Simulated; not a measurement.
**BaTiO3: stress in a strained cell**

Aim: deform BaTiO3 (zz strain of -1 %) and compute stress, forces and field gradients with LAPW, PAW and all-electron datasets made for the crystal.

Computed with an electronic-structure code (DFT PBEsol, scalar-relativistic, unless a step's input says otherwise).

**1. The system as given**

It takes space group P4mm (No. 99, tetragonal). Conventional cell: a = 4.000 Å, b = 4.000 Å, c = 4.018 Å, α = 90.00°, β = 90.00°, γ = 90.00°. Ba (site symmetry 4mm) has 12 O at 2.79 to 2.88 Å as nearest neighbours. Ti (site symmetry 4mm) has 6 O at 1.87 to 2.15 Å as nearest neighbours. Around O (site symmetry 4mm) lie 2 Ti at 1.87 to 2.15 Å. Around O (site symmetry 2mm) lie 2 Ti at 2.00 Å and 4 Ba at 2.79 to 2.88 Å.

As a file:

```
CELL_PARAMETERS angstrom
3.99980 0.00000 0.00000
0.00000 3.99980 0.00000
0.00000 0.00000 4.01800
ATOMIC_POSITIONS crystal
Ba 0.00000 0.00000 0.00000
Ti 0.50000 0.50000 0.48200
O 0.50000 0.50000 0.01600
O 0.50000 0.00000 0.51500
O 0.00000 0.50000 0.51500
```

Atoms are numbered in the order of the input: Ba1, Ti2, O3, O4, O5.

**2. The deformed structure**

Space group P4mm before, P4mm after.

**3. Full-potential LAPW**

Input file input.yaml:

```yaml
crystal:
  lattice:
    - [3.9998, 0.0, 0.0]
    - [0.0, 3.9998, 0.0]
    - [0.0, 0.0, 3.97782]
  atoms:
    - { symbol: Ba, position: [0.0, 0.0, 0.0] }
    - { symbol: Ti, position: [0.5, 0.5, 0.482] }
    - { symbol: O, position: [0.5, 0.5, 0.016] }
    - { symbol: O, position: [0.5, 0.0, 0.515] }
    - { symbol: O, position: [0.0, 0.5, 0.515] }
kpoints:
  mp_grid: { grid: [7, 7, 7] }
  band_path:
    path:
      - [0.0, 0.0, 0.0]
      - [0.0, 0.5, 0.0]
      - [0.5, 0.5, 0.0]
      - [0.0, 0.0, 0.0]
      - [0.0, 0.0, 0.5]
      - [0.0, 0.5, 0.5]
      - [0.5, 0.5, 0.5]
      - [0.0, 0.0, 0.5]
      - [0.0, 0.5, 0.0]
    npoints: 5
scf:
  occupations: { method: fermi_dirac, width: 0.08 }
hamiltonian:
  xc: pbesol
  pseudopotentials: { kind: all_electron, lapw: { basis_error: 0.001 } }
output:
  forces: true
  stress: true
  eigenvalues: true
```

On the command line:

```bash
$ dft run input.yaml --threads 2 --pin off --max-ram 8192MiB --backend cpu --events-out ev --progress --plain --runs-dir out
```

Output (excerpt; [...] marks lines left out):

```text
LAPW: plane waves up to 10.875 Å⁻¹, error target 1.0e-3 eV per atom; small_component_spin mean_spin; O in spheres of 0.864 Å, 8 of its electrons in bands, Dirac shells []; Ti in spheres of 0.990 Å, 20 of its electrons in bands, Dirac shells []; Ba in spheres of 1.090 Å, 28 of its [...]
Pseudopotentials: kind: all_electron
Pseudopotential: Ba, LAPW, valence charge 28, Koelling and Harmon's equation, gaussian nucleus
Pseudopotential: Ti, LAPW, valence charge 20, Koelling and Harmon's equation, gaussian nucleus
Pseudopotential: O, LAPW, valence charge 8, Koelling and Harmon's equation, gaussian nucleus
Functional definition: PBEsol
[...]
Crystal: 5 atoms, lattice volume = 63.639 Å³
Basis set: ecut = 450.5724398518571 eV, 1357 PW (Γ), exchange–correlation at level 2
Bands: 44, of which v1, the nominal top of the filled ones, is band 36 counted from 1 (35 counted from 0)
Symmetry: 8 space group operations
Space group: P4mm (ITA 99), of the structure as read, at distance tolerance 4.0e-5 Å
k-points: 40 of 343 (time reversal used)
[...]
SCF iter   1: F=—  HF=-250632.661642 eV  |F-HF|=—  |Δ(HF+E_count)|=         —  Δρ=1.38e-1  dr2=1.44e1  ethr=2.00e-2  ⟨swp⟩=2.0  Hψ=11487  notcnv=0
[...]
the basis was enlarged: its passes take 133.9 KiB over the memory plan, 2 of 2 planned eigensolver slots
[...]
SCF iter  11: F=-250626.759820 eV  HF=-250626.759820 eV  |F-HF|=2.91e-9  |Δ(HF+E_count)|=   2.49e-8  Δρ=3.38e-6  dr2=6.04e-9  ethr=8.44e-11  ⟨swp⟩=3.0  Hψ=5550  notcnv=0
[...]
NSCF: frozen V_eff on 41 k-points
SCF converged after 11 iterations
Free energy (F): -250626.759820 eV
[...]
E sigma→0 (E₀):  -250626.759819 eV
Entropy (-TS):   -0.000001 eV (-0.000 meV/atom)
Fermi energy:    13.226471 eV
[...]
--- Forces (eV/Å), atoms counted from 1 ---
  atom   1  Ba    -0.00000000     0.00000000    -0.09571390
  atom   2  Ti    -0.00000000     0.00000000     0.15779101
  atom   3  O      0.00000000     0.00000000     0.23304090
  atom   4  O      0.00000000     0.00000000    -0.14755217
  atom   5  O      0.00000000     0.00000000    -0.14755217
[...]
--- Stress (GPa, compression-positive) ---
       -3.071411       0.000000      -0.000000
        0.000000      -3.071411       0.000000
       -0.000000       0.000000       0.498705
  P = ⅓ Tr σ = -1.8814 GPa (-18.814 kbar)
--- Band table (eV; the first three rows and the last of 40) ---
[...]
```

It took 35 s on 2 threads of Intel Xeon 6975P-C (Granite Rapids), shared host; peak memory 0.62 GiB.

Read from it: pressure -1.88 GPa; gap 1.82 eV, indirect from A to Γ; largest force 0.233 eV/Å.

**4. PAW with frozen cores**

Input file input.yaml:

```yaml
crystal:
  lattice:
    - [3.9998, 0.0, 0.0]
    - [0.0, 3.9998, 0.0]
    - [0.0, 0.0, 3.97782]
  atoms:
    - { symbol: Ba, position: [0.0, 0.0, 0.0] }
    - { symbol: Ti, position: [0.5, 0.5, 0.482] }
    - { symbol: O, position: [0.5, 0.5, 0.016] }
    - { symbol: O, position: [0.5, 0.0, 0.515] }
    - { symbol: O, position: [0.0, 0.5, 0.515] }
kpoints:
  mp_grid: { grid: [7, 7, 7] }
scf:
  occupations: { method: fermi_dirac, width: 0.08 }
hamiltonian:
  xc: pbesol
  pseudopotentials: { kind: paw }
output:
  forces: true
  stress: true
  eigenvalues: true
  efg: { contact_densities: true }
```

On the command line:

```bash
$ dft run input.yaml --threads 2 --pin off --max-ram 8192MiB --backend cpu --events-out ev --progress --plain --runs-dir out
```

Output:

```text
Ba: output.efg is read without spin–orbit coupling, which moves field gradients at and beside such atoms by some per cent and up to a factor of two; PAW files take it under magnetization.noncollinear and magnetization.spin_orbit
Engine: dft
Pseudopotentials: kind: paw
Pseudopotential: Ba, paw, valence charge 10, recommended cutoff 420 eV (normal)
Pseudopotential: Ti, paw, valence charge 12, recommended cutoff 420 eV (normal)
Pseudopotential: O, paw, valence charge 6, recommended cutoff 420 eV (normal)
[... 1 set-up line as earlier in the session ...]
  exchange = pbesol_x
  correlation = pbesol_c
Crystal: 5 atoms, lattice volume = 63.639 Å³
Basis set: ecut = 420 eV, 1237 PW (Γ), exchange–correlation on 54×54×54 points (8 copies of the dense FFT grid, shifted against one another)
Bands: 25, of which v1, the nominal top of the filled ones, is band 20 counted from 1 (19 counted from 0)
[... 2 set-up lines as earlier in the session ...]
k-points: 40 of 343 (time reversal used)
Non-local potential: Ba, projectors of the file, l = 0: 3, l = 1: 2, l = 2: 2, l = 3: 2
Non-local potential: Ti, projectors of the file, l = 0: 3, l = 1: 2, l = 2: 3, l = 3: 1
Non-local potential: O, projectors of the file, l = 0: 2, l = 1: 2, l = 2: 1
PAW form: soft (Blöchl's): semilocal exchange-correlation on the pseudo side does not see the compensation charge
PAW frozen core: Ba, regenerated for the run's functional, and the local potential with it (the file was generated under x = pbe(κ = 0.804, μ = 0.2195149727645171), c = pbe(β = 0.06672455060314922))
PAW frozen core: Ti, regenerated for the run's functional, and the local potential with it (the file was generated under x = pbe(κ = 0.804, μ = 0.2195149727645171), c = pbe(β = 0.06672455060314922))
PAW frozen core: O, regenerated for the run's functional, and the local potential with it (the file was generated under x = pbe(κ = 0.804, μ = 0.2195149727645171), c = pbe(β = 0.06672455060314922))
PAW one-centre angular grid: Ba, 194 points (default); XC on 64 Gauss nodes
PAW one-centre angular grid: Ti, 590 points (default); XC on 64 Gauss nodes
PAW one-centre angular grid: O, 110 points (default); XC on 64 Gauss nodes
Initial density: superposition of atomic densities (neutral atoms: chi_scale 0, normalization atom), corrected by the library's trained network
Initial wavefunctions: pseudopotential atomic-orbital guess
Functional: x = pbesol(κ = 0.804, μ = 0.12345679012345678), c = pbesol(β = 0.046)
SCF iter   1: F=—  HF=-10027.493569 eV  |F-HF|=—  |Δ(HF+E_count)|=         —  Δρ=1.71e-2  dr2=1.61e-1  ethr=1.77e-3  ⟨swp⟩=6.0  Hψ=4951  notcnv=0
preconditioner: auto → Resta (q_TF=auto, 2.525 Å⁻¹)  ε∞=5.9  [insulator: Δε(μ)=1.725 eV  Ē_g=11.941 eV  σ=0.080 eV  W_gap=1.00  n_scr=18 (ndim 8)  ℏωp=26.3 eV  f_vac=0.000  D(μ)=0.00/eV (n_scr^D=0)  ε∞_Penn≈5.9]
SCF iter   2: F=—  HF=-10027.460785 eV  |F-HF|=—  |Δ(HF+E_count)|=   3.28e-2  Δρ=4.45e-3  dr2=1.51e-2  ethr=4.04e-4  ⟨swp⟩=2.5  Hψ=1913  notcnv=0  defer=11
SCF iter   3: F=—  HF=-10027.458975 eV  |F-HF|=—  |Δ(HF+E_count)|=   1.81e-3  Δρ=1.48e-3  dr2=1.72e-3  ethr=3.78e-5  ⟨swp⟩=2.4  Hψ=1466  notcnv=0  defer=11
SCF iter   4: F=—  HF=-10027.458753 eV  |F-HF|=—  |Δ(HF+E_count)|=   2.22e-4  Δρ=1.58e-4  dr2=1.77e-5  ethr=4.30e-6  ⟨swp⟩=1.7  Hψ=1096  notcnv=0  defer=11
SCF iter   5: F=—  HF=-10027.458480 eV  |F-HF|=—  |Δ(HF+E_count)|=   2.73e-4  Δρ=2.85e-5  dr2=5.46e-7  ethr=4.44e-8  ⟨swp⟩=2.1  Hψ=1746  notcnv=0  defer=11
SCF iter   6: F=-10027.458480 eV  HF=-10027.458480 eV  |F-HF|=3.44e-9  |Δ(HF+E_count)|=   7.13e-8  Δρ=5.62e-6  dr2=1.61e-8  ethr=2.50e-10  ⟨swp⟩=7.3  Hψ=5345  notcnv=0
SCF 1 converged in 6 iterations: F = -10027.458480 eV  dr2 = 1.61e-8
SCF converged after 6 iterations
Free energy (F): -10027.458480 eV
Harris-Foulkes:  -10027.458480 eV  (|F-HF|=3.44e-9)
Internal energy: -10027.458479 eV  (E = F + TS)
E sigma→0 (E₀):  -10027.458479 eV
Entropy (-TS):   -0.000001 eV (-0.000 meV/atom)
Fermi energy:    11.259987 eV
--- Per-component energies (eV) ---
  E_band       = -139.243155
  E_kinetic    = 967.990734
  E_local      = -2087.727822  (includes V_loc(G=0)·N_el)
  E_nonlocal   = 207.039693
  E_hartree    = 813.137154
  E_xc         = -486.301767
  E_vxc        = -543.164595  (∫ρ·V_xc dr)
  E_paw        = -6616.815864  (= ΣΔE_a)
  E_vpaw       = -309.663699  (= ΣTr[D̂ρ^β])
  E_aug_tail   = 0.007420  (compensation charges beyond the density's cutoff)
  E_ewald      = -2825.184708
  E_core_change = 0.396681  (= ΣΔE_core)
  E_smearing   = -0.000001  (= −TS)
  E_closure    = -0.000000  (closes the sum)
  Σ components = -10027.458480   (vs F -10027.458480, Δ=0.00e0)
--- Forces (eV/Å), atoms counted from 1 ---
  atom   1  Ba     0.00000000     0.00000000    -0.09624919
  atom   2  Ti    -0.00000000     0.00000000     0.16533846
  atom   3  O     -0.00000000     0.00000000     0.22650499
  atom   4  O      0.00000000     0.00000000    -0.14778217
  atom   5  O      0.00000000     0.00000000    -0.14778217
  max |Σ_I F_I| component: 2.99e-5 eV/Å
--- Stress (GPa, compression-positive) ---
       -3.084175       0.000000      -0.000000
        0.000000      -3.084175       0.000000
       -0.000000       0.000000       0.505301
  P = ⅓ Tr σ = -1.8877 GPa (-18.877 kbar)
--- PAW observables at the nuclei: V_zz in 10²¹ V/m², potentials from the cell's mean, atoms counted from 1 ---
  atom   1  Ba V_zz =    -0.590950   η = 0.0000   by run symmetry: allowed
            electrostatic potential = -9628.159178 V   contact ρ = 2062633.474913 e/Å³
  atom   2  Ti V_zz =    -1.001288   η = 0.0000   by run symmetry: allowed
            electrostatic potential = -2530.162959 V   contact ρ = 56644.881624 e/Å³
  atom   3  O  V_zz =    +1.163295   η = 0.0000   by run symmetry: allowed
            electrostatic potential = -627.528803 V   contact ρ = 2144.100951 e/Å³
  atom   4  O  V_zz =    +2.677961   η = 0.1520   by run symmetry: allowed
            electrostatic potential = -627.654909 V   contact ρ = 2143.804249 e/Å³
  atom   5  O  V_zz =    +2.677961   η = 0.1520   by run symmetry: allowed
            electrostatic potential = -627.654909 V   contact ρ = 2143.804249 e/Å³
--- Band table (eV; the first three rows and the last of 40) ---
  k-point 0: bands = ["-45.8700", "-22.2662", "-22.2090", "-22.2090", "-14.3116", "-6.5281", "-5.8804", "-5.7643", "0.4763", "0.4763", "0.5169", "7.9894", "7.9894", "8.0047", "8.9589", "8.9589", "9.1348", "10.0140", "10.0268", "10.0268", "12.1188", "12.4362", "12.4362", "14.4324", "14.6418"]
  k-point 1: bands = ["-45.8698", "-22.2774", "-22.2085", "-22.2085", "-14.2871", "-6.5148", "-5.8881", "-5.7574", "0.5095", "0.5095", "0.6001", "7.6298", "7.9272", "7.9272", "8.7413", "8.7413", "8.9581", "9.5929", "9.9444", "9.9444", "12.1453", "12.7806", "12.7806", "14.4309", "15.1262"]
  k-point 2: bands = ["-45.8694", "-22.3022", "-22.2075", "-22.2075", "-14.2311", "-6.5789", "-5.7961", "-5.7418", "0.5868", "0.5868", "0.7846", "6.8264", "7.7295", "7.7295", "8.4107", "8.4107", "8.6088", "8.8916", "9.7728", "9.7728", "12.2064", "13.4704", "13.4704", "14.4306", "15.9513"]
  k-point 39: bands = ["-45.8674", "-22.3157", "-22.2538", "-22.2537", "-14.0383", "-5.7509", "-5.6014", "-5.5578", "-0.2045", "-0.1984", "-0.0817", "5.8806", "6.5038", "6.6286", "7.6877", "7.8522", "7.9685", "10.0801", "10.0975", "10.2015", "14.4650", "14.5220", "14.5266", "16.9954", "17.2859"]
```

Wall time 3.5 s (2 threads of Intel Xeon 6975P-C (Granite Rapids), shared host); peak memory 0.52 GiB.

Result: pressure -1.89 GPa; gap on the k mesh 1.92 eV (an odd mesh misses the zone boundary); largest force 0.227 eV/Å; Vzz Ba1 -0.59 (η = 0.00), Ti2 -1.00 (η = 0.00), O3 1.16 (η = 0.00), O4 2.68 (η = 0.15) (10²¹ V/m²).

[end of part 1 of 2]
